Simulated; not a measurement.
# C2H4AlN: a spread of methods and bases

How do the results and run time of C2H4AlN respond when the settings are drawn wide?

Computed with an electronic-structure code, Gaussian basis. Level: the settings change from run to run.

### 1 The relaxed structure

The structure was relaxed beforehand with PBE0-D4 in a triple-zeta def2 set.

SMILES `C=C=[N][AlH2]`, 8 atoms, charge 0, spin multiplicity 1.

Atoms are counted from 1 here; the program's logs count them from 0.

Bond lengths: C1–C2 1.314 Å, C1–H5 1.081 Å, C1–H6 1.081 Å, C2–N3 1.196 Å, N3–Al4 1.768 Å, Al4–H7 1.576 Å, Al4–H8 1.576 Å. Angles: C2–C1–H5 120.1°, C2–C1–H6 120.1°, H5–C1–H6 119.9°, C1–C2–N3 180.0°, C2–N3–Al4 180.0°, N3–Al4–H7 116.8°, N3–Al4–H8 116.8°, H7–Al4–H8 126.4°.

### 2 BHLYP/aug-cc-pVTZ

in.yaml

```yaml
crystal:
  periodic: [false, false, false]
  atoms:
    - {symbol: C, position_ang: [-0.215734, 2.071919, 0.367363]}
    - {symbol: C, position_ang: [-0.074922, 0.786082, 0.136231]}
    - {symbol: N, position_ang: [0.053251, -0.384475, -0.074254]}
    - {symbol: Al, position_ang: [0.241834, -2.114336, -0.386352]}
    - {symbol: H, position_ang: [-0.544041, 2.731278, -0.423366]}
    - {symbol: H, position_ang: [-0.003523, 2.472131, 1.348470]}
    - {symbol: H, position_ang: [-0.089742, -2.613967, -1.843439]}
    - {symbol: H, position_ang: [0.725077, -3.005933, 0.819548]}
basis:
  gaussian: {orbitals: aug-cc-pVTZ}
hamiltonian: {xc: {name: BHLYP}}
output: {forces: true}
```

On the command line:

```
> dft run in.yaml --threads 2 --pin off --events-out ev --progress --plain --max-ram 4352MiB
```

Log (excerpt; [...] marks lines left out):

```text
Functional definition: BHLYP
  name "BHLYP"
  cite "Becke, J. Chem. Phys. 98, 1372 (1993) doi:10.1063/1.464304"
  cite "Becke, Phys. Rev. A 38, 3098 (1988) doi:10.1103/PhysRevA.38.3098"
  cite "Lee, Yang & Parr, Phys. Rev. B 37, 785 (1988) doi:10.1103/PhysRevB.37.785"
[...]
1310 factors; their error is unknown
[...]
mean field -10224.81569715 eV, -375.7550462411 hartree, gradient 2.9e-5 eV, S^2 0.000000; 0 other end points of the search recorded, 0 dependent functions left out
[...]
reference -10224.81591652 eV, -375.7550543028 hartree; 18, 18 occupied and 262, 262 virtual orbitals, 1310 factors
Total energy: -10224.81591652 eV, -375.7550543028 hartree
Atom 0 at    -0.215734     2.071919     0.367363 Å, force     0.005843    -0.054253    -0.009929 eV/Å
Atom 1 at    -0.074922     0.786082     0.136231 Å, force     0.061778    -0.563792    -0.101359 eV/Å
Atom 2 at     0.053251    -0.384475    -0.074254 Å, force    -0.100464     0.915470     0.164384 eV/Å
Atom 3 at     0.241834    -2.114336    -0.386352 Å, force     0.005268    -0.047931    -0.008673 eV/Å
Atom 4 at    -0.544041     2.731278    -0.423366 Å, force     0.106644    -0.231313     0.247631 eV/Å
Atom 5 at    -0.003523     2.472131     1.348470 Å, force    -0.064846    -0.149063    -0.315759 eV/Å
Atom 6 at    -0.089742    -2.613967    -1.843439 Å, force     0.044159     0.040729     0.178969 eV/Å
Atom 7 at     0.725077    -3.005933     0.819548 Å, force    -0.058382     0.090154    -0.155264 eV/Å
Dipole moment:     0.010514    -0.096971    -0.017478 e Å
```

Run time: 8 s. Hardware: 2 threads of Arm Neoverse V2, shared host; peak memory 0.8 GiB.

Largest force 0.936 eV/Å, dipole 0.48 D.

### 3 B2PLYP/def2-mTZVP

Options: coordinates scaled by 0.96, relativity set to none.

in.yaml

```yaml
crystal:
  periodic: [false, false, false]
  atoms:
    - {symbol: C, position_ang: [-0.207104, 1.989042, 0.352668]}
    - {symbol: C, position_ang: [-0.071925, 0.754638, 0.130782]}
    - {symbol: N, position_ang: [0.051121, -0.369096, -0.071284]}
    - {symbol: Al, position_ang: [0.232161, -2.029763, -0.370898]}
    - {symbol: H, position_ang: [-0.522279, 2.622027, -0.406431]}
    - {symbol: H, position_ang: [-0.003382, 2.373246, 1.294531]}
    - {symbol: H, position_ang: [-0.086153, -2.509408, -1.769701]}
    - {symbol: H, position_ang: [0.696074, -2.885695, 0.786766]}
basis:
  gaussian: {orbitals: def2-mTZVP}
hamiltonian: {xc: {name: B2PLYP}, pseudopotentials: {relativity: none}}
output: {forces: true}
```

Same command.

Log (excerpt; [...] marks lines left out):

```text
Functional definition: B2PLYP
  name "B2PLYP"
  cite "Grimme, J. Chem. Phys. 124, 034108 (2006) doi:10.1063/1.2148954"
  cite "Becke, Phys. Rev. A 38, 3098 (1988) doi:10.1103/PhysRevA.38.3098"
  cite "Lee, Yang & Parr, Phys. Rev. B 37, 785 (1988) doi:10.1103/PhysRevB.37.785"
[...]
843 factors; integrals over basis functions are off by at most 1.1e-3 eV
[...]
mean field -10214.55876477 eV, -375.3781109286 hartree, gradient 2.5e-6 eV, S^2 0.000000; 0 other end points of the search recorded, 0 dependent functions left out
8 core orbitals not correlated: weight in the atoms' cores, before any rotation towards them, 1.000 or more for the frozen orbitals, at most 0.000 for the correlated occupied ones
reference -10214.55893833 eV, -375.3781173069 hartree; 10, 10 occupied and 73, 73 virtual orbitals, 843 factors
second order -15.63005839 eV of doubles, -0.00000000 eV of singles
[...]
Total energy: -10218.77905409 eV, -375.5332037007 hartree
Atom 0 at    -0.207104     1.989042     0.352668 Å, force    -0.249894     2.281913     0.410074 eV/Å
Atom 1 at    -0.071925     0.754638     0.130782 Å, force    -0.249656     2.282323     0.410864 eV/Å
Atom 2 at     0.051121    -0.369096    -0.071284 Å, force     0.450607    -4.108884    -0.737838 eV/Å
Atom 3 at     0.232161    -2.029763    -0.370898 Å, force     0.151858    -1.391417    -0.250807 eV/Å
Atom 4 at    -0.522279     2.622027    -0.406431 Å, force    -0.505626     1.135199    -1.149035 eV/Å
Atom 5 at    -0.003382     2.373246     1.294531 Å, force     0.299281     0.749362     1.487920 eV/Å
Atom 6 at    -0.086153    -2.509408    -1.769701 Å, force    -0.204201    -0.351148    -0.922506 eV/Å
Atom 7 at     0.696074    -2.885695     0.786766 Å, force     0.307631    -0.597348     0.751328 eV/Å
Dipole moment:     0.004156    -0.038801    -0.007006 e Å
```

It took 3.7 s on 2 threads of Arm Neoverse V2, shared host.

Largest force 4.199 eV/Å, dipole 0.19 D.

### 4 revPBE0/def2-TZVPP

Set apart from the defaults: coordinates scaled by 1.12.

in.yaml

```yaml
crystal:
  periodic: [false, false, false]
  atoms:
    - {symbol: C, position_ang: [-0.241622, 2.320549, 0.411446]}
    - {symbol: C, position_ang: [-0.083913, 0.880411, 0.152579]}
    - {symbol: N, position_ang: [0.059641, -0.430612, -0.083165]}
    - {symbol: Al, position_ang: [0.270855, -2.368056, -0.432715]}
    - {symbol: H, position_ang: [-0.609326, 3.059031, -0.474170]}
    - {symbol: H, position_ang: [-0.003945, 2.768787, 1.510286]}
    - {symbol: H, position_ang: [-0.100511, -2.927643, -2.064651]}
    - {symbol: H, position_ang: [0.812087, -3.366645, 0.917894]}
basis:
  gaussian: {orbitals: def2-TZVPP}
hamiltonian: {xc: {name: revPBE0}}
output: {forces: true}
```

Launched as before.

Log (excerpt; [...] marks lines left out):

```text
Functional definition: revPBE0
  name "revPBE0"
  cite "Zhang & Yang, Phys. Rev. Lett. 80, 890 (1998) doi:10.1103/PhysRevLett.80.890"
  cite "Adamo & Barone, J. Chem. Phys. 110, 6158 (1999) doi:10.1063/1.478522"
  cite "Perdew, Burke & Ernzerhof, Phys. Rev. Lett. 77, 3865 (1996) doi:10.1103/PhysRevLett.77.3865"
[...]
1051 factors; their error is unknown
[...]
mean field -10221.25224783 eV, -375.6240918943 hartree, gradient 1.4e-5 eV, S^2 0.000000; 0 other end points of the search recorded, 0 dependent functions left out
[...]
reference -10221.25229306 eV, -375.6240935564 hartree; 18, 18 occupied and 173, 173 virtual orbitals, 1051 factors
Total energy: -10221.25229306 eV, -375.6240935564 hartree
Atom 0 at    -0.241622     2.320549     0.411446 Å, force     0.297882    -2.721606    -0.489404 eV/Å
Atom 1 at    -0.083913     0.880411     0.152579 Å, force     0.316900    -2.898238    -0.521900 eV/Å
Atom 2 at     0.059641    -0.430612    -0.083165 Å, force    -0.684244     6.239665     1.120510 eV/Å
Atom 3 at     0.270855    -2.368056    -0.432715 Å, force    -0.133969     1.226521     0.220895 eV/Å
Atom 4 at    -0.609326     3.059031    -0.474170 Å, force     1.011861    -2.198071     2.343107 eV/Å
Atom 5 at    -0.003945     2.768787     1.510286 Å, force    -0.615622    -1.417791    -2.992726 eV/Å
Atom 6 at    -0.100511    -2.927643    -2.064651 Å, force     0.389678     0.650863     1.748032 eV/Å
Atom 7 at     0.812087    -3.366645     0.917894 Å, force    -0.582486     1.118658    -1.428514 eV/Å
Dipole moment:     0.022961    -0.211102    -0.038081 e Å
```

Wall time 2.8 s (2 threads of Arm Neoverse V2, shared host).

Largest force 6.376 eV/Å, dipole 1.04 D.

### 5 wPBEh/6-31G

This run has atoms shaken by 0.03 Å, the search for lower states set to full.

in.yaml

```yaml
crystal:
  periodic: [false, false, false]
  atoms:
    - {symbol: C, position_ang: [-0.233470, 2.058977, 0.375106]}
    - {symbol: C, position_ang: [-0.033831, 0.784127, 0.122931]}
    - {symbol: N, position_ang: [0.026938, -0.370688, -0.082386]}
    - {symbol: Al, position_ang: [0.202776, -2.112246, -0.349804]}
    - {symbol: H, position_ang: [-0.564453, 2.734771, -0.474330]}
    - {symbol: H, position_ang: [-0.001703, 2.495564, 1.321985]}
    - {symbol: H, position_ang: [-0.143497, -2.603243, -1.890791]}
    - {symbol: H, position_ang: [0.696444, -3.055370, 0.773682]}
basis:
  gaussian: {orbitals: 6-31G}
hamiltonian: {xc: {name: wPBEh}}
scf: {lower_state_search: full}
```

The command is unchanged.

Log (excerpt; [...] marks lines left out):

```text
Functional definition: wPBEh
  name "wPBEh"
  cite "Heyd, Scuseria & Ernzerhof, J. Chem. Phys. 118, 8207 (2003) doi:10.1063/1.1564060"
  cite "Krukau, Vydrov, Izmaylov & Scuseria, J. Chem. Phys. 125, 224106 (2006) doi:10.1063/1.2404663"
  cite "Heyd & Scuseria, J. Chem. Phys. 120, 7274 (2004) doi:10.1063/1.1668634"
  cite "Ernzerhof & Perdew, J. Chem. Phys. 109, 3313 (1998) doi:10.1063/1.476928"
  cite "Perdew, Burke & Ernzerhof, Phys. Rev. Lett. 77, 3865 (1996) doi:10.1103/PhysRevLett.77.3865"
  parent pbe
[...]
652 factors; integrals over basis functions are off by at most 2.6e-4 eV
97 factors; integrals over basis functions are off by at most 8.3e-7 eV
[...]
mean field -10216.27239057 eV, -375.4410855155 hartree, gradient 3.2e-5 eV, S^2 0.000000; 1 other end points of the search recorded, 0 dependent functions left out
reference -10216.27243225 eV, -375.4410870469 hartree; 18, 18 occupied and 30, 30 virtual orbitals, 652 factors
Total energy: -10216.27243225 eV, -375.4410870469 hartree
```

It took 0.95 s on 2 threads of Arm Neoverse V2, shared host.

### 6 PBEsol/aug-pcseg-2

Options: unrestricted orbitals, atoms shaken by 0.15 Å, density fitting with def2-universal-jkfit, finite nuclei.

in.yaml

```yaml
crystal:
  periodic: [false, false, false]
  atoms:
    - {symbol: C, position_ang: [-0.321262, 2.227524, 0.430372]}
    - {symbol: C, position_ang: [-0.049545, 0.861057, -0.115634]}
    - {symbol: N, position_ang: [-0.033862, -0.537282, -0.145753]}
    - {symbol: Al, position_ang: [0.200937, -1.888506, -0.575684]}
    - {symbol: H, position_ang: [-0.405991, 2.918639, -0.599316]}
    - {symbol: H, position_ang: [-0.045407, 2.648393, 1.657307]}
    - {symbol: H, position_ang: [-0.163164, -2.826624, -1.552993]}
    - {symbol: H, position_ang: [0.602517, -3.139119, 0.627138]}
basis:
  gaussian: {orbitals: aug-pcseg-2, fitting: {mean_field: def2-universal-jkfit}, nuclear_model: gaussian}
magnetization: {spin_polarized: true, initial_magnetization: 0}
hamiltonian: {xc: {name: PBEsol}}
output: {forces: true}
```

Same command.

Log (excerpt; [...] marks lines left out):

```text
Functional definition: PBEsol
  name "PBEsol"
  cite "Perdew et al., Phys. Rev. Lett. 100, 136406 (2008) doi:10.1103/PhysRevLett.100.136406"
  cite "Perdew, Burke & Ernzerhof, Phys. Rev. Lett. 77, 3865 (1996) doi:10.1103/PhysRevLett.77.3865"
  parent pbesol
[...]
427 factors; integrals over basis functions are off by at most 1.4e0 eV
[...]
mean field -10184.33570506 eV, -374.2674339701 hartree, gradient 1.0e-5 eV, S^2 0.000000; 2 other end points of the search recorded, 0 dependent functions left out
[...]
reference -10184.33577487 eV, -374.2674365359 hartree; 18, 18 occupied and 262, 262 virtual orbitals, 427 factors
Total energy: -10184.33577487 eV, -374.2674365359 hartree
Atom 0 at    -0.321262     2.227524     0.430372 Å, force     1.603420    -2.935608    -2.521910 eV/Å
Atom 1 at    -0.049545     0.861057    -0.115634 Å, force    -1.143616    -2.749035     3.935546 eV/Å
Atom 2 at    -0.033862    -0.537282    -0.145753 Å, force    -2.606400    25.215285     4.407325 eV/Å
Atom 3 at     0.200937    -1.888506    -0.575684 Å, force     3.688786   -16.446453    -1.162508 eV/Å
Atom 4 at    -0.405991     2.918639    -0.599316 Å, force     0.115767    -1.142703     3.073761 eV/Å
Atom 5 at    -0.045407     2.648393     1.657307 Å, force    -0.652326    -1.481062    -4.027858 eV/Å
Atom 6 at    -0.163164    -2.826624    -1.552993 Å, force    -0.987213    -1.704437    -3.283756 eV/Å
Atom 7 at     0.602517    -3.139119     0.627138 Å, force    -0.018418     1.244014    -0.420599 eV/Å
Dipole moment:     0.062580     0.618569    -0.138836 e Å
```

Wall time 9 s (2 threads of Arm Neoverse V2, shared host).

Largest force 25.730 eV/Å, dipole 3.06 D, ⟨S²⟩ 0.000.

[end of part 1 of 2]
